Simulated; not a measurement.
# Fe3F: a trial structure relaxed, part 2 of 3

Where does this trial cell of Fe3F go when cell and atoms are let free?

DFT PBE, scalar-relativistic, plane waves, PAW.

## 4. Final relaxation

The end of the coarse run is made exact in the group found at a tolerance of 0.06 Å and reduced to its primitive cell.

input.yaml

```yaml
crystal:
  lattice:
    - [0.0, 2.8994171151, 2.8994171151]
    - [2.8994171151, 0.0, 2.8994171151]
    - [2.8994171151, 2.8994171151, 0.0]
  atoms:
    - { symbol: Fe, position: [0.25, 0.25, 0.25], spin: 3.08 }
    - { symbol: Fe, position: [0.75, 0.75, 0.75], spin: 3.08 }
    - { symbol: Fe, position: [0.5, 0.5, 0.5], spin: 3.08 }
    - { symbol: F, position: [0.0, 0.0, 0.0] }
basis:
  ecutwfc: 420
kpoints:
  mp_grid: { grid: [14, 14, 14] }
hamiltonian:
  xc: pbe
scf:
  occupations: { method: gaussian, width: 0.1 }
output:
  forces: true
  stress: true
  eigenvalues: true
  populations: true
magnetization:
  spin_polarized: true
relax:
  adjacent_minimum: "off"
  f_tol: 0.01
  max_steps: 80
  cell: { stress_tol: 0.05 }
```

Run with:

```bash
dft run input.yaml --threads 1 --pin off --max-ram 2048MiB --backend cpu --events-out ev --progress --plain --runs-dir out
```

The log of the run:

```text
Warning: RAYON_NUM_THREADS=1 ignored (pool sized by the plan → 1); use --threads N
Engine: dft, aarch64-unknown-linux-gnu
Pseudopotentials: kind: paw
Pseudopotential: Fe, paw, valence charge 16, recommended cutoff 420 eV (normal), Fe.paw
Pseudopotential: F, paw, valence charge 7, recommended cutoff 420 eV (normal), F.paw
Functional definition: PBE
  parameter kappa = 0.804
  parameter beta = 0.06672455060314922
  exchange = pbe_x(kappa = kappa, mu = beta*pi^2/3)
  correlation = pbe_c(beta = beta)
Crystal: 4 atoms, lattice volume = 48.749 Å³
Basis set: ecut = 420 eV, 941 PW (Γ), exchange–correlation on 60×60×60 points (8 copies of the dense FFT grid, shifted against one another)
Bands: 39, of which v1, the nominal top of the filled ones, is band 28 counted from 1 (27 counted from 0)
Symmetry: 48 space group operations
Space group: Fm-3m (ITA 225), of the structure as read, at distance tolerance 3.7e-5 Å
Magnetic group: BNS 225.116 (UNI 1618), of the structure as read, at distance tolerance 3.7e-5 Å
k-points: 104 of 2744
Non-local potential: Fe, projectors of the file, l = 0: 3, l = 1: 2, l = 2: 3, l = 3: 1
Non-local potential: F, projectors of the file, l = 0: 2, l = 1: 2, l = 2: 1
PAW form: soft (Blöchl's): semilocal exchange-correlation on the pseudo side does not see the compensation charge
PAW one-centre angular grid: Fe, 590 points (default); XC on 64 Gauss nodes
PAW one-centre angular grid: F, 110 points (default); XC on 64 Gauss nodes
Initial density: superposition of atomic densities (chi_scale 0.1, normalization cell, long waves kept (reshape's long-wave potential 0.03 eV rms))
Starting moments: Σ|m| = 9.24 μB on 3 of 4 sites
Initial wavefunctions: pseudopotential atomic-orbital guess
Functional: x = pbe(κ = 0.804, μ = 0.2195149727645171), c = pbe(β = 0.06672455060314922)
SCF iter   1: F=—  HF=-14260.919915 eV  |F-HF|=—  |Δ(HF+E_count)|=         —  Δρ=2.97e-1 (↑2.88e-1 ↓2.97e-1)  dr2=1.97e2  dr2_m=3.58e-1  M=7.219 μB ∫|m|=7.581 μB  β_m=0.30  ethr=3.10e-3  ⟨swp⟩=6.0  Hψ=28488  notcnv=0
Mixer restart at iter 1: flushing history
preconditioner: auto → Kerker (q_TF=auto, 2.784 Å⁻¹)  [metal: Δε(μ)=0.003 eV  Ē_g=8.908 eV  σ=0.100 eV  W_gap=0.02  n_scr=14 (ndim 8)  ℏωp=29.6 eV  f_vac=0.000  D(μ)=3.70/eV (n_scr^D=50)]
spin=Collinear: Kerker preconditioning applied to the charge; magnetization (m = ρ↑ − ρ↓) channel mixes plain (no charge-response kernel on spin).
SCF iter   2: F=—  HF=-14246.372268 eV  |F-HF|=—  |Δ(HF+E_count)|=    1.45e1  Δρ=5.12e-2 (↑4.88e-2 ↓5.12e-2)  dr2=2.64e0  dr2_m=1.97e-1  M=8.594 μB ∫|m|=8.629 μB  β_m=0.29  ethr=3.10e-3  ⟨swp⟩=4.0  Hψ=23244  notcnv=0  defer=618
SCF iter   3: F=—  HF=-14246.248335 eV  |F-HF|=—  |Δ(HF+E_count)|=   1.24e-1  Δρ=3.54e-2 (↑3.49e-2 ↓3.54e-2)  dr2=2.03e0  dr2_m=1.39e-1  M=8.583 μB ∫|m|=8.643 μB  β_m=0.65  ethr=3.10e-3  ⟨swp⟩=2.1  Hψ=11486  notcnv=0  defer=585
SCF iter   4: F=—  HF=-14246.037179 eV  |F-HF|=—  |Δ(HF+E_count)|=   2.11e-1  Δρ=2.01e-2 (↑2.01e-2 ↓1.70e-2)  dr2=6.61e-1  dr2_m=6.10e-3  M=8.551 μB ∫|m|=8.720 μB  β_m=0.61  ethr=3.10e-3  ⟨swp⟩=2.1  Hψ=14327  notcnv=0  defer=584
SCF iter   5: F=—  HF=-14245.962907 eV  |F-HF|=—  |Δ(HF+E_count)|=   7.43e-2  Δρ=9.61e-3 (↑9.61e-3 ↓5.86e-3)  dr2=1.25e-1  dr2_m=3.99e-3  M=8.551 μB ∫|m|=8.723 μB  β_m=0.81  ethr=1.20e-3  ⟨swp⟩=2.0  Hψ=11327  notcnv=0  defer=598
SCF iter   6: F=—  HF=-14245.975200 eV  |F-HF|=—  |Δ(HF+E_count)|=         —  Δρ=5.17e-3 (↑5.17e-3 ↓3.84e-3)  dr2=1.77e-2  dr2_m=2.17e-3  M=8.563 μB ∫|m|=8.723 μB  β_m=0.81  ethr=2.27e-4  ⟨swp⟩=2.0  Hψ=12530  notcnv=0  defer=598
Mixer restart at iter 6: flushing history
SCF iter   7: F=—  HF=-14245.977030 eV  |F-HF|=—  |Δ(HF+E_count)|=   1.83e-3  Δρ=4.61e-3 (↑4.33e-3 ↓4.61e-3)  dr2=2.39e-2  dr2_m=9.95e-4  M=8.561 μB ∫|m|=8.719 μB  β_m=0.64  ethr=3.22e-5  ⟨swp⟩=2.0  Hψ=17155  notcnv=0  defer=602
SCF iter   8: F=—  HF=-14245.971501 eV  |F-HF|=—  |Δ(HF+E_count)|=   5.53e-3  Δρ=1.35e-3 (↑1.35e-3 ↓9.47e-4)  dr2=5.64e-4  dr2_m=3.32e-4  M=8.564 μB ∫|m|=8.721 μB  β_m=0.82  ethr=3.22e-5  ⟨swp⟩=2.0  Hψ=14950  notcnv=0  defer=600
SCF iter   9: F=—  HF=-14245.971692 eV  |F-HF|=—  |Δ(HF+E_count)|=   1.91e-4  Δρ=6.59e-4 (↑6.59e-4 ↓3.59e-4)  dr2=2.87e-4  dr2_m=1.72e-5  M=8.564 μB ∫|m|=8.718 μB  β_m=0.68  ethr=1.03e-6  ⟨swp⟩=2.0  Hψ=14355  notcnv=0  defer=602
SCF iter  10: F=—  HF=-14245.971580 eV  |F-HF|=—  |Δ(HF+E_count)|=   1.12e-4  Δρ=4.22e-4 (↑1.98e-4 ↓4.22e-4)  dr2=1.32e-4  dr2_m=8.99e-6  M=8.565 μB ∫|m|=8.719 μB  β_m=0.78  ethr=5.22e-7  ⟨swp⟩=2.0  Hψ=13425  notcnv=0  defer=602
SCF iter  11: F=—  HF=-14245.971604 eV  |F-HF|=—  |Δ(HF+E_count)|=   2.42e-5  Δρ=1.91e-4 (↑9.99e-5 ↓1.91e-4)  dr2=3.01e-5  dr2_m=1.94e-6  M=8.565 μB ∫|m|=8.719 μB  β_m=0.89  ethr=2.39e-7  ⟨swp⟩=1.6  Hψ=8926  notcnv=0  defer=602
SCF iter  12: F=—  HF=-14245.971605 eV  |F-HF|=—  |Δ(HF+E_count)|=   1.11e-6  Δρ=6.33e-5 (↑3.02e-5 ↓6.33e-5)  dr2=2.35e-6  dr2_m=2.37e-7  M=8.565 μB ∫|m|=8.719 μB  β_m=0.85  ethr=5.47e-8  ⟨swp⟩=2.3  Hψ=11319  notcnv=0  defer=602
SCF iter  13: F=—  HF=-14245.971606 eV  |F-HF|=—  |Δ(HF+E_count)|=   8.65e-7  Δρ=4.15e-5 (↑1.61e-5 ↓4.15e-5)  dr2=1.32e-6  dr2_m=8.12e-8  M=8.565 μB ∫|m|=8.719 μB  β_m=0.93  ethr=4.28e-9  ⟨swp⟩=2.0  Hψ=10304  notcnv=0  defer=602
SCF iter  14: F=—  HF=-14245.971606 eV  |F-HF|=—  |Δ(HF+E_count)|=   5.35e-8  Δρ=6.75e-6 (↑6.75e-6 ↓6.27e-6)  dr2=5.19e-8  dr2_m=9.12e-11  M=8.565 μB ∫|m|=8.719 μB  β_m=0.96  ethr=2.40e-9  ⟨swp⟩=1.7  Hψ=9587  notcnv=0  defer=602
SCF iter  15: F=-14245.971606 eV  HF=-14245.971606 eV  |F-HF|=2.77e-8  |Δ(HF+E_count)|=   5.49e-9  Δρ=6.29e-6 (↑1.79e-6 ↓6.29e-6)  dr2=3.00e-8  dr2_m=2.60e-9  M=8.565 μB ∫|m|=8.719 μB  ethr=9.44e-11  ⟨swp⟩=8.0  Hψ=33352  notcnv=0
SCF 1 converged in 15 iterations: F = -14245.971606 eV  dr2 = 3.00e-8
relax step   1: F+E_penalty+E_count = -14245.97160634 eV  Δ(F+E_penalty+E_count) = +0.000e0 eV  max|allowed force component| = 1.850e-17 eV/Å  Δτ_max = 0.0000 Å  P = +0.172 GPa  Ω = 48.749 Å³  (15 SCF iters, dr2 threshold 1.00e-7 eV, accepted)
Crystal: 4 atoms, lattice volume = 48.797 Å³
Initial density: handed on by an earlier stage of this run
Starting moments: Σ|m| = 9.24 μB on 3 of 4 sites; this step starts from the density that it was given
Initial wavefunctions: those handed on with the density
iter 1 solved again at ethr=4.68e-8 eV; its pass at ethr=3.10e-3 eV (dr2=2.57e-5 eV) is discarded
SCF iter   1: F=—  HF=-14245.971542 eV  |F-HF|=—  |Δ(HF+E_count)|=         —  Δρ=1.22e-4 (↑1.20e-4 ↓1.22e-4)  dr2=2.68e-5  dr2_m=1.63e-6  M=8.566 μB ∫|m|=8.721 μB  β_m=0.65  ethr=4.68e-8  ⟨swp⟩=2.0  Hψ=33474  notcnv=0
preconditioner: auto → none  [metal: Δε(μ)=0.013 eV  Ē_g=9.610 eV  σ=0.100 eV  W_gap=0.07  n_scr=8 (ndim 8)  ℏωp=29.6 eV  f_vac=0.000  D(μ)=4.11/eV (n_scr^D=58)]
SCF iter   2: F=—  HF=-14245.971539 eV  |F-HF|=—  |Δ(HF+E_count)|=   2.91e-6  Δρ=1.31e-4 (↑1.25e-4 ↓1.31e-4)  dr2=1.73e-5  dr2_m=1.21e-7  M=8.566 μB ∫|m|=8.721 μB  β_m=0.35  ethr=4.68e-8  ⟨swp⟩=2.0  Hψ=11287  notcnv=0
SCF iter   3: F=—  HF=-14245.971537 eV  |F-HF|=—  |Δ(HF+E_count)|=   1.78e-6  Δρ=3.46e-5 (↑3.46e-5 ↓3.11e-5)  dr2=6.44e-7  dr2_m=2.57e-7  M=8.566 μB ∫|m|=8.721 μB  β_m=0.57  ethr=3.15e-8  ⟨swp⟩=2.0  Hψ=10886  notcnv=0
SCF iter   4: F=—  HF=-14245.971539 eV  |F-HF|=—  |Δ(HF+E_count)|=   1.90e-6  Δρ=1.35e-5 (↑1.07e-5 ↓1.35e-5)  dr2=1.01e-7  dr2_m=3.86e-8  M=8.566 μB ∫|m|=8.721 μB  β_m=0.76  ethr=1.17e-9  ⟨swp⟩=2.0  Hψ=11372  notcnv=0
SCF iter   5: F=—  HF=-14245.971540 eV  |F-HF|=—  |Δ(HF+E_count)|=   5.56e-7  Δρ=1.37e-5 (↑1.37e-5 ↓9.07e-6)  dr2=1.23e-7  dr2_m=2.16e-8  M=8.566 μB ∫|m|=8.721 μB  β_m=0.70  ethr=1.84e-10  ⟨swp⟩=2.0  Hψ=13972  notcnv=0
SCF iter   6: F=—  HF=-14245.971540 eV  |F-HF|=—  |Δ(HF+E_count)|=   2.29e-7  Δρ=4.28e-6 (↑4.28e-6 ↓2.61e-6)  dr2=9.88e-9  dr2_m=2.80e-9  M=8.567 μB ∫|m|=8.722 μB  β_m=0.78  ethr=1.84e-10  ⟨swp⟩=2.0  Hψ=13474  notcnv=0
SCF iter   7: F=-14245.971540 eV  HF=-14245.971540 eV  |F-HF|=1.27e-8  |Δ(HF+E_count)|=   3.34e-8  Δρ=4.10e-6 (↑1.78e-6 ↓4.10e-6)  dr2=1.37e-8  dr2_m=1.41e-9  M=8.567 μB ∫|m|=8.721 μB  ethr=1.80e-11  ⟨swp⟩=1.9  Hψ=23247  notcnv=0
SCF 2 converged in 7 iterations: F = -14245.971540 eV  dr2 = 1.37e-8
relax step   2: F+E_penalty+E_count = -14245.97154016 eV  Δ(F+E_penalty+E_count) = +6.618e-5 eV  max|allowed force component| = 1.758e-16 eV/Å  Δτ_max = 0.0000 Å  P = +0.044 GPa  Ω = 48.797 Å³  energy of the carried Pulay correction = -9.917e-5 eV  (7 SCF iters, dr2 threshold 7.43e-8 eV, accepted)
Initial wavefunctions: pseudopotential atomic-orbital guess (no wavefunctions were taken with the density)
iter 1 solved again at ethr=7.79e-9 eV; its pass at ethr=3.10e-3 eV (dr2=4.29e-6 eV) is discarded
SCF iter   1: F=—  HF=-14245.971626 eV  |F-HF|=—  |Δ(HF+E_count)|=         —  Δρ=5.63e-6 (↑4.89e-6 ↓5.63e-6)  dr2=2.59e-8  dr2_m=4.67e-10  M=8.567 μB ∫|m|=8.721 μB  β_m=0.65  ethr=7.79e-9  ⟨swp⟩=3.9  Hψ=52521  notcnv=0
preconditioner: auto → none  [metal: Δε(μ)=0.013 eV  Ē_g=9.608 eV  σ=0.100 eV  W_gap=0.07  n_scr=8 (ndim 8)  ℏωp=29.6 eV  f_vac=0.000  D(μ)=4.11/eV (n_scr^D=58)]
SCF iter   2: F=—  HF=-14245.971626 eV  |F-HF|=—  |Δ(HF+E_count)|=   1.97e-8  Δρ=5.92e-6 (↑5.31e-6 ↓5.92e-6)  dr2=4.34e-8  dr2_m=2.29e-10  M=8.567 μB ∫|m|=8.721 μB  β_m=0.30  ethr=4.70e-11  ⟨swp⟩=2.0  Hψ=11695  notcnv=0
SCF iter   3: F=—  HF=-14245.971626 eV  |F-HF|=—  |Δ(HF+E_count)|=   1.74e-9  Δρ=1.41e-6 (↑1.41e-6 ↓1.33e-6)  dr2=8.43e-10  dr2_m=1.07e-10  M=8.567 μB ∫|m|=8.721 μB  β_m=0.65  ethr=4.70e-11  ⟨swp⟩=2.0  Hψ=11091  notcnv=0
SCF iter   4: F=—  HF=-14245.971626 eV  |F-HF|=—  |Δ(HF+E_count)|=   5.57e-9  Δρ=1.48e-6 (↑1.48e-6 ↓8.06e-7)  dr2=1.77e-9  dr2_m=1.14e-10  M=8.567 μB ∫|m|=8.721 μB  β_m=0.65  ethr=1.53e-12  ⟨swp⟩=2.0  Hψ=13476  notcnv=0
SCF iter   5: F=—  HF=-14245.971626 eV  |F-HF|=—  |Δ(HF+E_count)|=  9.09e-11  Δρ=3.61e-7 (↑3.61e-7 ↓3.32e-7)  dr2=5.79e-11  dr2_m=4.10e-11  M=8.567 μB ∫|m|=8.721 μB  β_m=0.82  ethr=1.53e-12  ⟨swp⟩=2.0  Hψ=13425  notcnv=0
SCF iter   6: F=—  HF=-14245.971626 eV  |F-HF|=—  |Δ(HF+E_count)|=  1.60e-10  Δρ=3.36e-7 (↑1.01e-7 ↓3.36e-7)  dr2=6.51e-11  dr2_m=9.83e-12  M=8.567 μB ∫|m|=8.721 μB  β_m=0.91  ethr=1.00e-12  ⟨swp⟩=1.3  Hψ=8305  notcnv=0
SCF iter   7: F=—  HF=-14245.971626 eV  |F-HF|=—  |Δ(HF+E_count)|=  1.13e-10  Δρ=3.94e-7 (↑3.94e-7 ↓1.67e-7)  dr2=6.35e-11  dr2_m=1.63e-11  M=8.567 μB ∫|m|=8.721 μB  β_m=0.82  ethr=1.00e-12  ⟨swp⟩=2.0  Hψ=10428  notcnv=0
SCF iter   8: F=-14245.971626 eV  HF=-14245.971626 eV  |F-HF|=1.09e-11  |Δ(HF+E_count)|=  1.82e-11  Δρ=1.58e-7 (↑1.58e-7 ↓1.27e-7)  dr2=8.75e-12  dr2_m=6.25e-12  M=8.567 μB ∫|m|=8.721 μB  ethr=1.00e-12  ⟨swp⟩=2.9  Hψ=23889  notcnv=0
SCF 3 converged in 8 iterations: F = -14245.971626 eV  dr2 = 8.75e-12
relax step   3: F+E_penalty+E_count = -14245.97162617 eV  Δ(F+E_penalty+E_count) = -8.602e-5 eV  max|allowed force component| = 1.804e-16 eV/Å  Δτ_max = 0.0000 Å  P = +0.048 GPa  Ω = 48.797 Å³  stress off target by 4.83e-2 GPa  SCF on the basis re-selected at this cell (its energy is not comparable with the rows above)  (8 SCF iters)
basis re-selected at this cell: Δ(F+E_penalty+E_count) = -8.602e-5 eV, ΔP = +0.004 GPa vs the last step (what re-selecting the basis moved, of the pressure what is left beyond the Pulay correction that the steps carried, after the strain that the cell walked since its last selection, with what the two solves' SCF thresholds leave and, on support functions, any second-order correction that the steps lacked; it is no measure of the basis error at this ecutwfc). This SCF's stress stands 4.83e-2 GPa from its target on what of the cell is left free (relax.cell.stress_tol is 5.00e-2 GPa) and its largest allowed force component is 1.80e-16 eV/Å (relax.f_tol is 1.00e-2 eV/Å): within both
SCF converged after 8 iterations
Magnetization: 8.5666 μB (31.7833 up, 23.2167 down)
Absolute magnetization: 8.7215 μB (∫|ρ↑−ρ↓|, with the PAW one-centre terms)
Spin contamination: 0.1490 ħ² per cell (⟨S²⟩ above its minimum at these occupations)
Per-site moments (μB) at R_I (Å): [(2.938074588278932, 1.036119064094205), (2.9380745882789325, 1.036119064094205), (2.54039682474645, 1.036119064094205), (0.09569832144840901, 1.036119064094205)]
Free energy (F): -14245.971626 eV
Harris-Foulkes:  -14245.971626 eV  (|F-HF|=1.09e-11)
Internal energy: -14245.951101 eV  (E = F + TS)
E sigma→0 (E₀):  -14245.961364 eV
Entropy (-TS):   -0.020525 eV (-5.131 meV/atom)
Fermi energy:    13.876201 eV
--- Per-component energies (eV) ---
  E_band       = -835.029098
  E_kinetic    = 1248.365564
  E_local      = -7488.724605  (includes V_loc(G=0)·N_el)
  E_nonlocal   = 747.690438
  E_hartree    = 3093.803423
  E_xc         = -426.694990
  E_vxc        = -548.548682  (∫ρ·V_xc dr)
  E_paw        = -4310.480529  (= ΣΔE_a)
  E_vpaw       = -981.423381  (= ΣTr[D̂ρ^β])
  E_aug_tail   = 0.004681  (compensation charges beyond the density's cutoff)
  E_ewald      = -7109.915083
  E_smearing   = -0.020525  (= −TS)
  E_closure    = 0.000000  (closes the sum)
  Σ components = -14245.971626   (vs F -14245.971626, Δ=0.00e0)
--- Forces (eV/Å), atoms counted from 1 ---
  atom   1  Fe     0.00000000    -0.00000000    -0.00000000
  atom   2  Fe    -0.00000000    -0.00000000     0.00000000
  atom   3  Fe     0.00000000    -0.00000000     0.00000000
  atom   4  F     -0.00000000    -0.00000000    -0.00000000
  max |Σ_I F_I| component: 5.55e-17 eV/Å
--- Stress (GPa, compression-positive) ---
        0.048336       0.000000       0.000000
        0.000000       0.048336       0.000000
        0.000000       0.000000       0.048336
  P = ⅓ Tr σ = 0.0483 GPa (0.483 kbar)
--- Band table (eV; the first three rows and the last of 208) ---
  k-point 0 ↑: bands = ["-74.7000", "-74.6874", "-73.8742", "-40.7641", "-40.7641", "-40.7641", "-40.7347", "-40.7347", "-40.7347", "-39.9415", "-39.9415", "-39.9415", "-10.0362", "7.7197", "7.7197", "7.7197", "7.8313", "9.9125", "9.9125", "11.1426", "11.1426", "11.1426", "11.6250", "11.6250", "11.6250", "12.5897", "12.5897", "12.6335", "12.6335", "12.6335", "12.7742", "12.7742", "20.8066", "20.8066", "20.8066", "22.5605", "22.5605", "22.5605", "23.7705"]
  k-point 1 ↑: bands = ["-74.6998", "-74.6876", "-73.8743", "-40.7647", "-40.7639", "-40.7639", "-40.7351", "-40.7351", "-40.7341", "-39.9417", "-39.9414", "-39.9414", "-10.0339", "7.3907", "7.7171", "7.7171", "8.2499", "9.9497", "9.9497", "11.1247", "11.1247", "11.1295", "11.5570", "11.6112", "11.6112", "12.4813", "12.4813", "12.6672", "12.7473", "12.7473", "12.7703", "12.7703", "20.0550", "20.6922", "20.6922", "22.6502", "22.6502", "22.8649", "24.2000"]
  k-point 2 ↑: bands = ["-74.6992", "-74.6879", "-73.8744", "-40.7656", "-40.7633", "-40.7633", "-40.7362", "-40.7362", "-40.7330", "-39.9422", "-39.9409", "-39.9409", "-10.0275", "7.1055", "7.7110", "7.7110", "8.7943", "10.0554", "10.0554", "11.0381", "11.0773", "11.0773", "11.4773", "11.5749", "11.5749", "12.3603", "12.3603", "12.7064", "12.7383", "12.7383", "12.8969", "12.8969", "18.7981", "20.4162", "20.4162", "22.8568", "22.8568", "22.9886", "25.2324"]
  k-point 103 ↓: bands = ["-71.3059", "-71.3050", "-70.9282", "-37.5052", "-37.4680", "-37.4663", "-37.4471", "-37.4061", "-37.4050", "-37.0574", "-37.0484", "-37.0348", "-9.8011", "7.4638", "7.6738", "7.9533", "11.5235", "12.1618", "12.4761", "13.1808", "13.2378", "13.5080", "13.7387", "13.9967", "14.4300", "14.5510", "14.8687", "14.9181", "15.5674", "15.6761", "16.1941", "16.8079", "17.0264", "17.2138", "17.4214", "23.6507", "25.2366", "26.8985", "27.8338"]
--- Relaxed structure (2 steps of the walk, 2 accepted, 1 SCFs on fresh bases) ---
  F+E_penalty+E_count = -14245.97162617 eV   max|allowed force component| = 1.804e-16 eV/Å   (the final SCF, on the basis selected at the relaxed cell)
  cell:  # Å, volume = 48.7972 Å³
    - [-3.184607520559744e-36, 2.9003811906292967, 2.9003811906292967]
    - [2.9003811906292967, -2.388455640419808e-35, 2.9003811906292967]
    - [2.9003811906292967, 2.9003811906292967, -4.776911280839616e-36]
  atoms:
    - { symbol: Fe, position: [0.24999999999999997, 0.24999999999999997, 0.24999999999999997] }
    - { symbol: Fe, position: [0.75, 0.75, 0.75] }
    - { symbol: Fe, position: [0.49999999999999994, 0.49999999999999994, 0.49999999999999994] }
    - { symbol: F, position: [-5.176458327825426e-35, 5.124564008749482e-35, 4.640217030707337e-35] }
--- Löwdin populations: 4 sites ---
  site symbol       q [e]    m [muB]
     0     Fe     15.5694     2.9927
     1     Fe     15.5694     2.9927
     2     Fe     15.8327     2.5652
     3      F      7.5768     0.1116
  spilling = 0.008212 (of n_electrons = 55.000000)
```

Run time: 73 s. Hardware: 1 thread of Arm Neoverse V2, shared host; peak memory 0.55 GiB.

The steps of the relaxation:

```
step  energy from step 1 (eV/cell)  largest force component (eV/Å)  pressure (GPa)  volume (Å³)
   1                        0.0000                          0.0000            0.17        48.75
   2                        0.0001                          0.0000            0.04        48.80
   3                        0.0000                          0.0000            0.05        48.80
```

Step 1 is the start. Step 3 repeats the geometry before it on a plane-wave basis chosen anew for that cell, so its energy need not be comparable with the rows above.

Lengths and angles in the start's conventional setting:

|  | before | after | change |
| --- | --- | --- | --- |
| a (Å) | 5.799 | 5.801 | 0.0 % |
| b (Å) | 5.799 | 5.801 | 0.0 % |
| c (Å) | 5.799 | 5.801 | 0.0 % |
| volume (Å³/atom) | 12.19 | 12.20 | +0.1 % |
| shortest distance (Å) | 2.511 | 2.512 | 0.0 % |
| space group (0.01 Å) | Fm-3m | Fm-3m | same |

The run keeps the 48 symmetry operations of the start, so it could not have lowered the symmetry.

By site:

```tsv
atom	moment in the atom's sphere (μB)	Löwdin electrons
Fe1	2.94	15.57
Fe2	2.94	15.57
Fe3	2.54	15.83
F4	0.10	7.58
```

The Löwdin counts miss 0.45 of the 55 electrons, which the atomic orbitals do not span, so they are no charges.

(Continued in part 3 of 3.)
